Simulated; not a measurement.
# C₃H₆FNSi: trial inputs and their diagnosis

3 inputs were typed for C₃H₆FNSi. Each is run as it stands; the log then has to tell whether the result can be used.

Method: the settings change from run to run; program: unnamed code, Gaussian basis.

## Step 1: The relaxed structure

The geometry comes from an earlier relaxation with PBE0-D4 in a triple-zeta def2 set; it is a stationary point, not always the lowest conformer.

SMILES `C[Si](C)(F)C#N`, 12 atoms, charge 0, spin multiplicity 1.

Atoms are counted from 1 here; the program's logs count them from 0.

Bond lengths: C1–Si2 1.845 Å, C1–H7 1.093 Å, C1–H8 1.092 Å, C1–H9 1.093 Å, Si2–C3 1.845 Å, Si2–F4 1.597 Å, Si2–C5 1.860 Å, C3–H10 1.092 Å, C3–H11 1.093 Å, C3–H12 1.093 Å, C5–N6 1.152 Å. Angles: Si2–C1–H7 110.6°, Si2–C1–H8 110.8°, Si2–C1–H9 110.5°, H7–C1–H8 108.4°, H7–C1–H9 108.3°, H8–C1–H9 108.2°, C1–Si2–C3 115.5°, C1–Si2–F4 109.6°, C1–Si2–C5 108.1°, C3–Si2–F4 109.6°, C3–Si2–C5 108.1°, F4–Si2–C5 105.4°, Si2–C3–H10 110.8°, Si2–C3–H11 110.6°, Si2–C3–H12 110.5°, H10–C3–H11 108.4°, H10–C3–H12 108.2°, H11–C3–H12 108.3° and more.

## Step 2: Input 1

in.yaml

```yaml
crystal:
  periodic: [true, true, true]
  atoms:
    - {symbol: C, position_ang: [-1.250998, -0.573096, 0.939219]}
    - {symbol: Si, position_ang: [-0.187024, -0.005299, -0.457286]}
    - {symbol: C, position_ang: [1.617772, -0.338975, -0.267341]}
    - {symbol: F, position_ang: [-0.709470, -0.645063, -1.823579]}
    - {symbol: C, position_ang: [-0.418624, 1.830460, -0.651546]}
    - {symbol: N, position_ang: [-0.542409, 2.973248, -0.723983]}
    - {symbol: H, position_ang: [-1.158898, -1.653110, 1.078212]}
    - {symbol: H, position_ang: [-2.299991, -0.337918, 0.747933]}
    - {symbol: H, position_ang: [-0.955728, -0.081448, 1.869521]}
    - {symbol: H, position_ang: [2.173150, 0.027912, -1.132922]}
    - {symbol: H, position_ang: [1.802048, -1.411543, -0.167975]}
    - {symbol: H, position_ang: [2.007272, 0.159631, 0.623749]}
basis:
  gaussian: {orbitals: STO-3G, nuclear_model: gaussian}
hamiltonian: {xc: {name: RPBE}}
```

Run with:

```bash
$ dft run in.yaml --threads 4 --pin off --events-out ev --progress --plain --max-ram 10444MiB
```

The log of the run:

```text
Error: YAML parse error: error: line 2 column 3: crystal: missing field `lattice` (a structure is typed as `lattice` and `atoms`, a molecule's as `atoms` in Å alone, or read from a run's directory, `checkpoint`)
 --> <input>:2:3
  |
1 | crystal:
2 |   periodic: [true, true, true]
  |   ^ crystal: missing field `lattice` (a structure is typed as `lattice` and `atoms`, a molecule's as `atoms` in Å alone, or read from a run's directory, `checkpoint`)
3 |   atoms:
4 |     - {symbol: C, position_ang: [-1.250998, -0.573096, 0.939219]}
  |
```

It took 0.05 s on 4 threads of Arm Neoverse V1, shared host.

Diagnosis: Refused before any calculation. The molecule is marked periodic without a cell. Fix: set periodic to false, or give a lattice.

## Step 3: Input 2

in.yaml

```yaml
crystal:
  periodic: [false, false, false]
  atoms:
    - {symbol: C, position_ang: [-1.250998, -0.573096, 0.939219]}
    - {symbol: Si, position_ang: [-0.187024, -0.005299, -0.457286]}
    - {symbol: C, position_ang: [1.617772, -0.338975, -0.267341]}
    - {symbol: F, position_ang: [-0.709470, -0.645063, -1.823579]}
    - {symbol: C, position_ang: [-0.418624, 1.830460, -0.651546]}
    - {symbol: N, position_ang: [-0.542409, 2.973248, -0.723983]}
    - {symbol: H, position_ang: [-1.158898, -1.653110, 1.078212]}
    - {symbol: H, position_ang: [-2.299991, -0.337918, 0.747933]}
    - {symbol: H, position_ang: [-0.955728, -0.081448, 1.869521]}
    - {symbol: H, position_ang: [2.173150, 0.027912, -1.132922]}
    - {symbol: H, position_ang: [1.802048, -1.411543, -0.167975]}
    - {symbol: H, position_ang: [2.007272, 0.159631, 0.623749]}
basis:
  gaussian: {orbitals: def2-mTZVPP}
magnetization: {spin_polarized: true, initial_magnetization: 2}
hamiltonian: {xc: {name: HF}}
correlation: {method: mp2, frozen_orbitals: {C: 9}}
```

Same command.

The log of the run:

```text
Functional definition: HF
  name "HF"
  cite "Fock, Z. Phys. 61, 126 (1930) doi:10.1007/BF01340294"
  parent pbe
  exchange = exact_x
  correlation = 0
Error: "frozen_orbitals" has no count for Si
```

Wall time 0.05 s (4 threads of Arm Neoverse V1, shared host).

What is wrong: Refused before any calculation. Frozen orbitals are typed for one element alone, and the program wants a count for each. It also asks for charge 0 and multiplicity 3, another species or state than the molecule above. Fix: leave frozen_orbitals out, or give every element a count that its core really has, and set charge and spin to those of the species named.

## Step 4: Input 3

in.yaml

```yaml
crystal:
  periodic: [false, false, false]
  atoms:
    - {symbol: C, position_ang: [-1.250998, -0.573096, 0.939219]}
    - {symbol: Si, position_ang: [-0.187024, -0.005299, -0.457286]}
    - {symbol: C, position_ang: [1.617772, -0.338975, -0.267341]}
    - {symbol: F, position_ang: [-0.709470, -0.645063, -1.823579]}
    - {symbol: C, position_ang: [-0.418624, 1.830460, -0.651546]}
    - {symbol: N, position_ang: [-0.542409, 2.973248, -0.723983]}
    - {symbol: H, position_ang: [-1.158898, -1.653110, 1.078212]}
    - {symbol: H, position_ang: [-2.299991, -0.337918, 0.747933]}
    - {symbol: H, position_ang: [-0.955728, -0.081448, 1.869521]}
    - {symbol: H, position_ang: [2.173150, 0.027912, -1.132922]}
    - {symbol: H, position_ang: [1.802048, -1.411543, -0.167975]}
    - {symbol: H, position_ang: [2.007272, 0.159631, 0.623749]}
basis:
  gaussian: {orbitals: def2-SVP}
hamiltonian: {xc: {name: M06-2X}, dispersion: d3bjatm, pseudopotentials: {relativity: scalar}}
```

Same command.

The log of the run:

```text
Error: YAML parse error: error: line 18 column 19: hamiltonian.xc: no functional is named "M06-2X"; the names, which are not case-sensitive, are SVWN5, SPW92, PBE, PBE0, PBEsol, revPBE, revPBE0, RPBE, rPW86-PBE, HSE06, wPBEh, LC-wPBE, HISS, HF, BLYP, B3LYP, B3LYP5, BHLYP, CAM-B3LYP, r2SCAN, r2SCANh, r2SCAN0, r2SCAN50, B97, wB97, wB97X, wB97X-V, B97M-V, wB97M-V, B2PLYP, B2GP-PLYP, PBE0-DH, PBE-QIDH
  --> <input>:18:19
   |
16 | basis:
17 |   gaussian: {orbitals: def2-SVP}
18 | hamiltonian: {xc: {name: M06-2X}, dispersion: d3bjatm, pseudopotentials: {relativit…
   |                   ^ hamiltonian.xc: no functional is named "M06-2X"; the names, which are not case-sensitive, are SVWN5, SPW92, PBE, PBE0, PBEsol, revPBE, revPBE0, RPBE, rPW86-PBE, HSE06, wPBEh, LC-wPBE, HISS, HF, BLYP, B3LYP, B3LYP5, BHLYP, CAM-B3LYP, r2SCAN, r2SCANh, r2SCAN0, r2SCAN50, B97, wB97, wB97X, wB97X-V, B97M-V, wB97M-V, B2PLYP, B2GP-PLYP, PBE0-DH, PBE-QIDH
```

Run time: 0.05 s. Hardware: 4 threads of Arm Neoverse V1, shared host.

What is wrong: Refused before any calculation. The method's name isn't one that the program takes here. Fix: name a functional that the program knows.

## Step 5: Summary

| input | level | ended | cause | time |
| --- | --- | --- | --- | --- |
| 1 | RPBE/STO-3G | refused | the molecule is marked periodic without a cell | 0.05 s |
| 2 | MP2/def2-mTZVPP | refused | frozen orbitals are typed for one element alone, and the program wants a count for each | 0.05 s |
| 3 | M06-2X/def2-SVP | refused | the method's name isn't one that the program takes here | 0.05 s |

3 refused. A refusal costs next to no computing time.
